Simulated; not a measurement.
# NiHg: guest atoms put in

This session takes NiHg and sets out to relax the crystal and test it as a host for H.

Method: DFT PBE, scalar-relativistic, plane waves, PAW.

## Step 1: The system as given

It takes space group P4/mmm (No. 123, tetragonal). The conventional cell has a = 2.984 Å, b = 2.984 Å, c = 3.140 Å, α = 90.00°, β = 90.00°, γ = 90.00°. Ni (site symmetry 4/mmm) has 8 Hg at 2.63 Å and 4 Ni at 2.98 Å as nearest neighbours. Around Hg (site symmetry 4/mmm) lie 8 Ni at 2.63 Å and 4 Hg at 2.98 Å.

As a file:

```cif
data_structure
_symmetry_space_group_name_H-M 'P4/mmm'
_symmetry_Int_Tables_number 123
_cell_length_a 2.9840
_cell_length_b 2.9840
_cell_length_c 3.1400
_cell_angle_alpha 90.000
_cell_angle_beta 90.000
_cell_angle_gamma 90.000
_cell_volume 27.96
loop_
_atom_site_label
_atom_site_type_symbol
_atom_site_symmetry_multiplicity
_atom_site_Wyckoff_symbol
_atom_site_fract_x
_atom_site_fract_y
_atom_site_fract_z
_atom_site_occupancy
Ni1 Ni 1 d 0.50000 0.50000 0.50000 1
Hg1 Hg 1 a 0.00000 0.00000 0.00000 1
```

The structure comes from the Crystallography Open Database.

## Step 2: A first look at the start

Input file input.yaml:

```yaml
crystal:
  lattice:
    - [2.9839906166, 0.0, 0.0]
    - [0.0, 2.9839906166, 0.0]
    - [0.0, 0.0, 3.14]
  atoms:
    - { symbol: Ni, position: [0.5, 0.5, 0.5], spin: 2.0 }
    - { symbol: Hg, position: [0.0, 0.0, 0.0] }
basis:
  ecutwfc: 420
kpoints:
  mp_grid: { grid: [6, 6, 6] }
hamiltonian:
  xc: pbe
scf:
  occupations: { method: gaussian, width: 0.1 }
  lower_state_search: "off"
output:
  forces: true
  stress: true
  eigenvalues: true
  populations: true
magnetization:
  spin_polarized: true
```

On the command line:

```bash
$ dft run input.yaml --threads 2 --pin off --max-ram 5120MiB --backend cpu --events-out ev --progress --plain --runs-dir out
```

The program printed (excerpt; [...] marks lines left out):

```text
Warning: RAYON_NUM_THREADS=2 ignored (pool sized by the plan → 2); use --threads N
[...]
Pseudopotentials: kind: paw
Pseudopotential: Ni, paw, valence charge 18, recommended cutoff 420 eV (normal), Ni.paw
Pseudopotential: Hg, paw, valence charge 20, recommended cutoff 420 eV (normal), Hg.paw
Functional definition: PBE
[...]
Crystal: 2 atoms, lattice volume = 27.959 Å³
Basis set: ecut = 420 eV, 535 PW (Γ), exchange–correlation on 40×40×48 points (8 copies of the dense FFT grid, shifted against one another)
Bands: 24, of which v1, the nominal top of the filled ones, is band 19 counted from 1 (18 counted from 0)
Symmetry: 16 space group operations
Space group: P4/mmm (ITA 123), of the structure as read, at distance tolerance 3.0e-5 Å
Magnetic group: BNS 123.339 (UNI 999), of the structure as read, at distance tolerance 3.0e-5 Å
k-points: 40 of 216
[...]
Starting moments: Σ|m| = 2 μB on 1 of 2 sites
[...]
SCF iter   1: F=—  HF=-19654.612026 eV  |F-HF|=—  |Δ(HF+E_count)|=         —  Δρ=2.75e-1 (↑5.73e-2 ↓2.75e-1)  dr2=1.70e1  dr2_m=5.93e0  M=0.144 μB ∫|m|=0.343 μB  β_m=0.30  ethr=3.10e-3  ⟨swp⟩=4.8  Hψ=7027  notcnv=0
[...]
spin-set hold released at iteration 2 (the charge has settled, or the pull on large starting moments outlasts its swing): the magnetisation degrees of freedom join the quasi-Newton model from the next iteration; the mixer history was flushed
[...]
SCF iter  16: F=-19652.596102 eV  HF=-19652.596102 eV  |F-HF|=7.86e-10  |Δ(HF+E_count)|=  5.75e-10  Δρ=1.22e-6 (↑1.02e-6 ↓1.22e-6)  dr2=8.22e-10  dr2_m=1.17e-11  M=0.000 μB ∫|m|=0.000 μB  ethr=1.04e-11  ⟨swp⟩=1.8  Hψ=4269  notcnv=0
WARN: the starting moments were not kept: the SCF closed with an absolute magnetisation of 6.9e-6 μB, where they sum to 2 μB in size (1 site). That is at most 0.1 of that sum. Measured as dr2_m measures the in/out step, that magnetisation stands 6.9e-11 eV from none, at or under the [...]
SCF converged after 16 iterations
Magnetization: 0.0000 μB (19.0000 up, 19.0000 down)
Absolute magnetization: 0.0000 μB (∫|ρ↑−ρ↓|, with the PAW one-centre terms)
Spin contamination: 0.0000 ħ² per cell (⟨S²⟩ above its minimum at these occupations)
Per-site moments (μB) at R_I (Å): [(5.31371265145637e-6, 1.0848828421752872), (6.640321588352935e-7, 1.0848828421752872)]
Free energy (F): -19652.596102 eV
[...]
E sigma→0 (E₀):  -19652.592206 eV
Entropy (-TS):   -0.007792 eV (-3.896 meV/atom)
Fermi energy:    20.823419 eV
[...]
--- Forces (eV/Å), atoms counted from 1 ---
  atom   1  Ni     0.00000000    -0.00000000    -0.00000000
  atom   2  Hg    -0.00000000     0.00000000     0.00000000
[...]
--- Stress (GPa, compression-positive) ---
       18.871077      -0.000000      -0.000000
       -0.000000      18.871077      -0.000000
       -0.000000      -0.000000      17.035933
  P = ⅓ Tr σ = 18.2594 GPa (182.594 kbar)
--- Band table (eV; the first three rows and the last of 80) ---
  k-point 0 ↑: bands = ["-94.8068", "-81.8920", "-43.2394", "-43.2327", "-43.2327", "-42.3304", "-42.3122", "-42.3122", "9.7748", "11.6664", "11.7946", "13.6955", "13.6955", "13.8707", "19.0999", "19.2394", "20.0314", "20.0314", "20.0473", "25.9653", "27.6369", "27.6369", "32.4956", "34.7468"]
[...]
--- Löwdin populations: 2 sites ---
  site symbol       q [e]    m [muB]
     0     Ni     18.0875     0.0000
     1     Hg     19.2358     0.0000
  spilling = 0.017810 (of n_electrons = 38.000000)
```

Wall time 2.5 s (2 threads of Arm Neoverse V2, shared host); peak memory 0.31 GiB.

By site:

```
atom  Löwdin electrons
 Ni1             18.09
 Hg2             19.24
```

The Löwdin counts miss 0.68 of the 38 electrons, which the atomic orbitals do not span, so they are no charges.

From the probe: pressure 18.3 GPa, largest force 0.00 eV/Å, gap on this mesh none (metal). With stress or forces this large, a rough relaxation on a coarse mesh goes ahead of the careful one.

## Step 3: A loose first relaxation

Input file input.yaml:

```yaml
crystal:
  lattice:
    - [2.9839906166, 0.0, 0.0]
    - [0.0, 2.9839906166, 0.0]
    - [0.0, 0.0, 3.14]
  atoms:
    - { symbol: Ni, position: [0.5, 0.5, 0.5] }
    - { symbol: Hg, position: [0.0, 0.0, 0.0] }
basis:
  ecutwfc: 420
kpoints:
  mp_grid: { grid: [6, 6, 6] }
hamiltonian:
  xc: pbe
scf:
  occupations: { method: gaussian, width: 0.1 }
output:
  forces: true
  stress: true
  eigenvalues: true
relax:
  adjacent_minimum: "off"
  f_tol: 0.05
  max_steps: 70
  cell: { stress_tol: 0.5 }
```

On the command line:

```bash
$ dft run input.yaml --threads 2 --pin off --max-ram 5120MiB --backend cpu --events-out ev --progress --plain --runs-dir out
```

The program printed:

```text
Warning: RAYON_NUM_THREADS=2 ignored (pool sized by the plan → 2); use --threads N
Engine: dft, aarch64-unknown-linux-gnu
[... 4 set-up lines as earlier in the session ...]
  parameter kappa = 0.804
  parameter beta = 0.06672455060314922
  exchange = pbe_x(kappa = kappa, mu = beta*pi^2/3)
  correlation = pbe_c(beta = beta)
Crystal: 2 atoms, lattice volume = 27.959 Å³
Basis set: ecut = 420 eV, 535 PW (Γ), exchange–correlation on 40×40×48 points (8 copies of the dense FFT grid, shifted against one another)
Bands: 23, of which v1, the nominal top of the filled ones, is band 19 counted from 1 (18 counted from 0)
[... 2 set-up lines as earlier in the session ...]
k-points: 40 of 216
Non-local potential: Ni, projectors of the file, l = 0: 3, l = 1: 2, l = 2: 3, l = 3: 1
Non-local potential: Hg, projectors of the file, l = 0: 3, l = 1: 2, l = 2: 2, l = 3: 1
PAW form: soft (Blöchl's): semilocal exchange-correlation on the pseudo side does not see the compensation charge
PAW one-centre angular grid: Ni, 590 points (default); XC on 64 Gauss nodes
PAW one-centre angular grid: Hg, 590 points (default); XC on 64 Gauss nodes
Initial density: superposition of atomic densities (neutral atoms: chi_scale 0, normalization atom), corrected by the library's trained network
Initial wavefunctions: pseudopotential atomic-orbital guess
Functional: x = pbe(κ = 0.804, μ = 0.2195149727645171), c = pbe(β = 0.06672455060314922)
SCF iter   1: F=—  HF=-19652.596738 eV  |F-HF|=—  |Δ(HF+E_count)|=         —  Δρ=7.81e-3  dr2=1.18e-2  ethr=1.77e-3  ⟨swp⟩=4.9  Hψ=3401  notcnv=0
preconditioner: auto → none  [metal: Δε(μ)=0.040 eV  Ē_g=11.342 eV  σ=0.100 eV  W_gap=0.22  n_scr=6 (ndim 8)  ℏωp=32.9 eV  f_vac=0.000  D(μ)=1.51/eV (n_scr^D=18)  sad-step TF]
SCF iter   2: F=—  HF=-19652.596647 eV  |F-HF|=—  |Δ(HF+E_count)|=   9.04e-5  Δρ=4.49e-3  dr2=4.63e-3  ethr=3.10e-5  ⟨swp⟩=1.4  Hψ=1292  notcnv=0
SCF iter   3: F=—  HF=-19652.596171 eV  |F-HF|=—  |Δ(HF+E_count)|=   4.76e-4  Δρ=8.41e-4  dr2=1.10e-4  ethr=1.22e-5  ⟨swp⟩=1.1  Hψ=919  notcnv=0
SCF iter   4: F=—  HF=-19652.596156 eV  |F-HF|=—  |Δ(HF+E_count)|=   1.46e-5  Δρ=1.60e-4  dr2=2.95e-6  ethr=2.91e-7  ⟨swp⟩=2.3  Hψ=1650  notcnv=0
SCF iter   5: F=—  HF=-19652.596102 eV  |F-HF|=—  |Δ(HF+E_count)|=   5.44e-5  Δρ=6.54e-5  dr2=8.56e-7  ethr=7.76e-9  ⟨swp⟩=2.0  Hψ=1661  notcnv=0
SCF iter   6: F=-19652.596102 eV  HF=-19652.596102 eV  |F-HF|=2.20e-9  |Δ(HF+E_count)|=   1.32e-7  Δρ=9.07e-6  dr2=7.14e-9  ethr=2.63e-10  ⟨swp⟩=3.8  Hψ=3946  notcnv=0
SCF 1 converged in 6 iterations: F = -19652.596102 eV  dr2 = 7.14e-9
relax step   1: F+E_penalty+E_count = -19652.59610188 eV  Δ(F+E_penalty+E_count) = +0.000e0 eV  max|allowed force component| = 2.622e-28 eV/Å  Δτ_max = 0.0000 Å  P = +18.259 GPa  Ω = 27.959 Å³  (6 SCF iters, dr2 threshold 1.00e-7 eV, accepted)
Crystal: 2 atoms, lattice volume = 31.770 Å³
Basis set: ecut = 420 eV, 619 PW (Γ), exchange–correlation on 40×40×48 points (8 copies of the dense FFT grid, shifted against one another)
Initial density: handed on by an earlier stage of this run
Initial wavefunctions: those handed on with the density
iter 1 solved again at ethr=1.71e-3 eV; its pass at ethr=3.10e-3 eV (dr2=6.49e-1 eV) is discarded
SCF iter   1: F=—  HF=-19652.848731 eV  |F-HF|=—  |Δ(HF+E_count)|=         —  Δρ=4.37e-2  dr2=6.52e-1  ethr=1.71e-3  ⟨swp⟩=1.0  Hψ=5429  notcnv=0
preconditioner: auto → Kerker (q_TF=auto, 2.811 Å⁻¹)  [metal: Δε(μ)=0.002 eV  Ē_g=10.452 eV  σ=0.100 eV  W_gap=0.01  n_scr=14 (ndim 8)  ℏωp=30.9 eV  f_vac=0.000  D(μ)=2.48/eV (n_scr^D=26)]
SCF iter   2: F=—  HF=-19652.785263 eV  |F-HF|=—  |Δ(HF+E_count)|=   6.35e-2  Δρ=1.69e-2  dr2=1.44e-1  ethr=1.71e-3  ⟨swp⟩=2.0  Hψ=1067  notcnv=0
SCF iter   3: F=—  HF=-19652.760847 eV  |F-HF|=—  |Δ(HF+E_count)|=   2.44e-2  Δρ=4.94e-3  dr2=1.24e-2  ethr=3.79e-4  ⟨swp⟩=1.8  Hψ=1424  notcnv=0  defer=2
SCF iter   4: F=—  HF=-19652.759256 eV  |F-HF|=—  |Δ(HF+E_count)|=   1.59e-3  Δρ=2.44e-3  dr2=1.03e-3  ethr=3.27e-5  ⟨swp⟩=1.9  Hψ=1177  notcnv=0  defer=2
SCF iter   5: F=—  HF=-19652.759087 eV  |F-HF|=—  |Δ(HF+E_count)|=   1.69e-4  Δρ=3.45e-4  dr2=3.98e-5  ethr=2.70e-6  ⟨swp⟩=2.1  Hψ=1364  notcnv=0  defer=2
SCF iter   6: F=—  HF=-19652.759024 eV  |F-HF|=—  |Δ(HF+E_count)|=   6.36e-5  Δρ=8.79e-5  dr2=2.58e-6  ethr=1.05e-7  ⟨swp⟩=2.2  Hψ=1468  notcnv=0  defer=2
SCF iter   7: F=-19652.759023 eV  HF=-19652.759023 eV  |F-HF|=7.94e-8  |Δ(HF+E_count)|=   2.65e-7  Δρ=2.58e-5  dr2=1.90e-7  ethr=5.26e-10  ⟨swp⟩=5.5  Hψ=4831  notcnv=0
SCF 2 converged in 7 iterations: F = -19652.759023 eV  dr2 = 1.90e-7
relax step   2: F+E_penalty+E_count = -19652.75902329 eV  Δ(F+E_penalty+E_count) = -1.629e-1 eV  max|allowed force component| = 4.832e-30 eV/Å  Δτ_max = 0.0000 Å  P = -2.076 GPa  Ω = 31.770 Å³  energy of the carried Pulay correction = -1.706e-3 eV  (7 SCF iters, dr2 threshold 2.00e-7 eV, accepted)
Crystal: 2 atoms, lattice volume = 31.339 Å³
iter 1 solved again at ethr=1.73e-5 eV; its pass at ethr=3.10e-3 eV (dr2=6.58e-3 eV) is discarded
SCF iter   1: F=—  HF=-19652.764793 eV  |F-HF|=—  |Δ(HF+E_count)|=         —  Δρ=4.46e-3  dr2=6.70e-3  ethr=1.73e-5  ⟨swp⟩=2.0  Hψ=4476  notcnv=0
preconditioner: auto → Kerker (q_TF=auto, 2.817 Å⁻¹)  [metal: Δε(μ)=0.020 eV  Ē_g=10.396 eV  σ=0.100 eV  W_gap=0.11  n_scr=14 (ndim 8)  ℏωp=31.1 eV  f_vac=0.000  D(μ)=1.80/eV (n_scr^D=18)]
SCF iter   2: F=—  HF=-19652.764111 eV  |F-HF|=—  |Δ(HF+E_count)|=   6.82e-4  Δρ=1.69e-3  dr2=1.43e-3  ethr=1.73e-5  ⟨swp⟩=1.0  Hψ=920  notcnv=0
SCF iter   3: F=—  HF=-19652.763859 eV  |F-HF|=—  |Δ(HF+E_count)|=   2.51e-4  Δρ=4.55e-4  dr2=1.11e-4  ethr=3.77e-6  ⟨swp⟩=1.2  Hψ=943  notcnv=0
SCF iter   4: F=—  HF=-19652.763795 eV  |F-HF|=—  |Δ(HF+E_count)|=   6.48e-5  Δρ=3.00e-4  dr2=1.53e-5  ethr=2.93e-7  ⟨swp⟩=2.3  Hψ=1430  notcnv=0
SCF iter   5: F=—  HF=-19652.763792 eV  |F-HF|=—  |Δ(HF+E_count)|=   2.55e-6  Δρ=3.69e-5  dr2=4.86e-7  ethr=4.04e-8  ⟨swp⟩=2.0  Hψ=1313  notcnv=0
SCF iter   6: F=-19652.763792 eV  HF=-19652.763792 eV  |F-HF|=2.31e-8  |Δ(HF+E_count)|=   9.37e-8  Δρ=1.08e-5  dr2=4.51e-8  ethr=5.26e-10  ⟨swp⟩=5.5  Hψ=4021  notcnv=0
SCF 3 converged in 6 iterations: F = -19652.763792 eV  dr2 = 4.51e-8
relax step   3: F+E_penalty+E_count = -19652.76379196 eV  Δ(F+E_penalty+E_count) = -4.769e-3 eV  max|allowed force component| = 2.682e-29 eV/Å  Δτ_max = 0.0000 Å  P = -0.491 GPa  Ω = 31.339 Å³  energy of the carried Pulay correction = -1.526e-3 eV  (6 SCF iters, dr2 threshold 2.00e-7 eV, accepted)
Crystal: 2 atoms, lattice volume = 31.114 Å³
iter 1 solved again at ethr=5.64e-6 eV; its pass at ethr=3.10e-3 eV (dr2=2.14e-3 eV) is discarded
SCF iter   1: F=—  HF=-19652.765553 eV  |F-HF|=—  |Δ(HF+E_count)|=         —  Δρ=2.66e-3  dr2=2.19e-3  ethr=5.64e-6  ⟨swp⟩=2.1  Hψ=5259  notcnv=0
preconditioner: auto → none  [metal: Δε(μ)=0.029 eV  Ē_g=10.538 eV  σ=0.100 eV  W_gap=0.16  n_scr=6 (ndim 8)  ℏωp=31.2 eV  f_vac=0.000  D(μ)=1.71/eV (n_scr^D=18)]
SCF iter   2: F=—  HF=-19652.765229 eV  |F-HF|=—  |Δ(HF+E_count)|=   3.23e-4  Δρ=8.05e-4  dr2=2.06e-4  ethr=5.64e-6  ⟨swp⟩=1.0  Hψ=921  notcnv=0
SCF iter   3: F=—  HF=-19652.765212 eV  |F-HF|=—  |Δ(HF+E_count)|=   1.71e-5  Δρ=1.22e-4  dr2=1.92e-6  ethr=5.42e-7  ⟨swp⟩=2.1  Hψ=1141  notcnv=0
SCF iter   4: F=—  HF=-19652.765163 eV  |F-HF|=—  |Δ(HF+E_count)|=   4.97e-5  Δρ=2.86e-5  dr2=1.30e-7  ethr=5.06e-9  ⟨swp⟩=2.0  Hψ=1622  notcnv=0
iter 5 did not close the SCF: its close was put off for the readings that it lacked (scf_convergence_deferred on its scf_iter line)
SCF iter   5: F=-19652.765163 eV  HF=-19652.765163 eV  |F-HF|=0.00e0  |Δ(HF+E_count)|=   1.28e-8  Δρ=5.50e-6  dr2=3.27e-9  ethr=3.43e-10  ⟨swp⟩=2.0  Hψ=1411  notcnv=0
SCF iter   6: F=-19652.765163 eV  HF=-19652.765163 eV  |F-HF|=1.96e-10  |Δ(HF+E_count)|=   2.31e-9  Δρ=1.18e-6  dr2=3.64e-10  ethr=8.59e-12  ⟨swp⟩=1.9  Hψ=2891  notcnv=0
SCF 4 converged in 6 iterations: F = -19652.765163 eV  dr2 = 3.64e-10
relax step   4: F+E_penalty+E_count = -19652.76516260 eV  Δ(F+E_penalty+E_count) = -1.371e-3 eV  max|allowed force component| = 4.437e-30 eV/Å  Δτ_max = 0.0000 Å  P = +0.362 GPa  Ω = 31.114 Å³  energy of the carried Pulay correction = -1.433e-3 eV  (6 SCF iters, dr2 threshold 2.00e-7 eV, accepted)
Basis set: ecut = 420 eV, 619 PW (Γ), exchange–correlation on 48×48×48 points (8 copies of the dense FFT grid, shifted against one another)
Initial wavefunctions: pseudopotential atomic-orbital guess (no wavefunctions were taken with the density)
iter 1 solved again at ethr=6.01e-8 eV; its pass at ethr=3.10e-3 eV (dr2=2.28e-5 eV) is discarded
SCF iter   1: F=—  HF=-19652.764645 eV  |F-HF|=—  |Δ(HF+E_count)|=         —  Δρ=1.30e-3  dr2=1.35e-5  ethr=6.01e-8  ⟨swp⟩=3.0  Hψ=6226  notcnv=0
preconditioner: auto → none  [metal: Δε(μ)=0.031 eV  Ē_g=10.540 eV  σ=0.100 eV  W_gap=0.17  n_scr=6 (ndim 8)  ℏωp=31.2 eV  f_vac=0.000  D(μ)=1.73/eV (n_scr^D=18)]
SCF iter   2: F=—  HF=-19652.766010 eV  |F-HF|=—  |Δ(HF+E_count)|=   1.37e-3  Δρ=6.49e-4  dr2=3.54e-6  ethr=3.56e-8  ⟨swp⟩=1.5  Hψ=952  notcnv=0
SCF iter   3: F=—  HF=-19652.766390 eV  |F-HF|=—  |Δ(HF+E_count)|=   3.79e-4  Δρ=3.74e-5  dr2=1.58e-7  ethr=9.31e-9  ⟨swp⟩=2.1  Hψ=1136  notcnv=0
SCF iter   4: F=—  HF=-19652.766391 eV  |F-HF|=—  |Δ(HF+E_count)|=   5.66e-7  Δρ=5.85e-6  dr2=5.42e-9  ethr=4.15e-10  ⟨swp⟩=2.0  Hψ=1054  notcnv=0
iter 5 did not close the SCF: its close was put off for the readings that it lacked (scf_convergence_deferred on its scf_iter line)
SCF iter   5: F=-19652.766391 eV  HF=-19652.766391 eV  |F-HF|=8.00e-10  |Δ(HF+E_count)|=   8.81e-9  Δρ=1.06e-6  dr2=5.62e-11  ethr=1.43e-11  ⟨swp⟩=1.8  Hψ=1035  notcnv=0
SCF iter   6: F=-19652.766391 eV  HF=-19652.766391 eV  |F-HF|=1.09e-11  |Δ(HF+E_count)|=  8.26e-10  Δρ=1.32e-7  dr2=4.45e-12  ethr=1.00e-12  ⟨swp⟩=2.1  Hψ=2792  notcnv=0
SCF 5 converged in 6 iterations: F = -19652.766391 eV  dr2 = 4.45e-12
relax step   5: F+E_penalty+E_count = -19652.76639051 eV  Δ(F+E_penalty+E_count) = -1.228e-3 eV  max|allowed force component| = 4.832e-30 eV/Å  Δτ_max = 0.0000 Å  P = +0.382 GPa  Ω = 31.114 Å³  stress off target by 4.33e-1 GPa  SCF on the basis re-selected at this cell (its energy is not comparable with the rows above)  (6 SCF iters)
basis re-selected at this cell: Δ(F+E_penalty+E_count) = -1.228e-3 eV, ΔP = +0.020 GPa vs the last step (what re-selecting the basis moved, of the pressure what is left beyond the Pulay correction that the steps carried, after the strain that the cell walked since its last selection, with what the two solves' SCF thresholds leave and, on support functions, any second-order correction that the steps lacked; it is no measure of the basis error at this ecutwfc). The dense FFT grid was sized anew with the basis: this SCF ran on 24×24×24 points, the steps before it on 20×20×24, so part of this shift can come from that change (see relax.cell in the input reference). This SCF's stress stands 4.33e-1 GPa from its target on what of the cell is left free (relax.cell.stress_tol is 5.00e-1 GPa) and its largest allowed force component is 4.83e-30 eV/Å (relax.f_tol is 5.00e-2 eV/Å): within both
SCF converged after 6 iterations
Free energy (F): -19652.766391 eV
Harris-Foulkes:  -19652.766391 eV  (|F-HF|=1.09e-11)
Internal energy: -19652.757753 eV  (E = F + TS)
E sigma→0 (E₀):  -19652.762072 eV
Entropy (-TS):   -0.008637 eV (-4.319 meV/atom)
Fermi energy:    18.156084 eV
--- Per-component energies (eV) ---
  E_band       = -604.227851
  E_kinetic    = 888.223981
  E_local      = -5836.861064  (includes V_loc(G=0)·N_el)
  E_nonlocal   = 716.723954
  E_hartree    = 2490.005443
  E_xc         = -304.930527
  E_vxc        = -371.368363  (∫ρ·V_xc dr)
  E_paw        = -11581.862334  (= ΣΔE_a)
  E_vpaw       = -980.958612  (= ΣTr[D̂ρ^β])
  E_aug_tail   = 0.001407  (compensation charges beyond the density's cutoff)
  E_ewald      = -6024.058612
  E_smearing   = -0.008637  (= −TS)
  E_closure    = 0.000000  (closes the sum)
  Σ components = -19652.766391   (vs F -19652.766391, Δ=0.00e0)
--- Forces (eV/Å), atoms counted from 1 ---
  atom   1  Ni     0.00000000     0.00000000     0.00000000
  atom   2  Hg    -0.00000000     0.00000000     0.00000000
  max |Σ_I F_I| component: 9.27e-30 eV/Å
--- Stress (GPa, compression-positive) ---
        0.432733      -0.000000      -0.000000
       -0.000000       0.432733      -0.000000
       -0.000000      -0.000000       0.280248
  P = ⅓ Tr σ = 0.3819 GPa (3.819 kbar)
--- Band table (eV; the first three rows and the last of 40) ---
  k-point 0: bands = ["-97.1252", "-84.3572", "-45.5501", "-45.5498", "-45.5498", "-44.7841", "-44.7823", "-44.7823", "8.1159", "9.7924", "9.8007", "11.3990", "11.3990", "11.4089", "16.7532", "16.7602", "17.4916", "17.4916", "17.4935", "24.0908", "24.1978", "24.1978", "28.7094"]
  k-point 1: bands = ["-97.1251", "-84.3571", "-45.5558", "-45.5487", "-45.5487", "-44.7866", "-44.7828", "-44.7828", "8.5760", "9.8665", "10.0624", "11.2764", "11.2764", "11.4479", "16.6559", "16.7676", "17.2733", "17.2733", "17.4377", "21.3946", "25.1093", "25.1093", "29.6926"]
  k-point 2: bands = ["-97.1248", "-84.3569", "-45.5671", "-45.5466", "-45.5466", "-44.7915", "-44.7840", "-44.7840", "9.4779", "10.0224", "11.0404", "11.0404", "11.1202", "11.5281", "16.1117", "16.4516", "16.9235", "16.9235", "17.3237", "18.3833", "27.4030", "27.4030", "30.0934"]
  k-point 39: bands = ["-97.1235", "-84.3562", "-45.5696", "-45.5696", "-45.5686", "-44.7928", "-44.7913", "-44.7913", "10.0185", "10.0287", "10.0287", "12.1446", "12.1569", "15.6682", "15.6701", "15.6701", "17.6364", "17.6442", "20.2983", "23.0952", "23.1954", "23.1954", "23.2232"]
--- Relaxed structure (4 steps of the walk, 4 accepted, 1 SCFs on fresh bases) ---
  F+E_penalty+E_count = -19652.76639051 eV   max|allowed force component| = 4.832e-30 eV/Å   (the final SCF, on the basis selected at the relaxed cell)
  cell:  # Å, volume = 31.1140 Å³
    - [3.1416184927398434, 6.627216090695716e-34, 4.213015943370848e-33]
    - [6.627216090695716e-34, 3.1416184927398434, 1.7041412804646128e-33]
    - [5.429524396393639e-33, 1.79323741532267e-33, 3.152455337038937]
  atoms:
    - { symbol: Ni, position: [0.5, 0.5, 0.49999999999999994] }
    - { symbol: Hg, position: [-1.1040983588982606e-32, 4.437268768207107e-35, 5.27100651578911e-36] }
```

Run time: 3.7 s. Hardware: 2 threads of Arm Neoverse V2, shared host; peak memory 0.32 GiB.

Relaxation path:

```csv
step,energy from step 1 (eV/cell),largest force component (eV/Å),pressure (GPa),volume (Å³)
1,0.0000,0.0000,18.26,27.96
2,-0.1629,0.0000,-2.08,31.77
3,-0.1677,0.0000,-0.49,31.34
4,-0.1691,0.0000,0.36,31.11
5,-0.1703,0.0000,0.38,31.11
```

Step 1 is the start. Step 5 repeats the geometry before it on a plane-wave basis chosen anew for that cell, so its energy need not be comparable with the rows above.

|  | before | after | change |
| --- | --- | --- | --- |
| a (Å) | 2.984 | 3.142 | +5.3 % |
| b (Å) | 2.984 | 3.142 | +5.3 % |
| c (Å) | 3.140 | 3.152 | +0.4 % |
| volume (Å³/atom) | 13.98 | 15.56 | +11.3 % |
| shortest distance (Å) | 2.630 | 2.724 | +3.6 % |
| space group (0.01 Å) | P4/mmm | P4/mmm | same |

The run keeps the 16 symmetry operations of the start, so it could not have lowered the symmetry.

(Continued in part 2 of 2.)
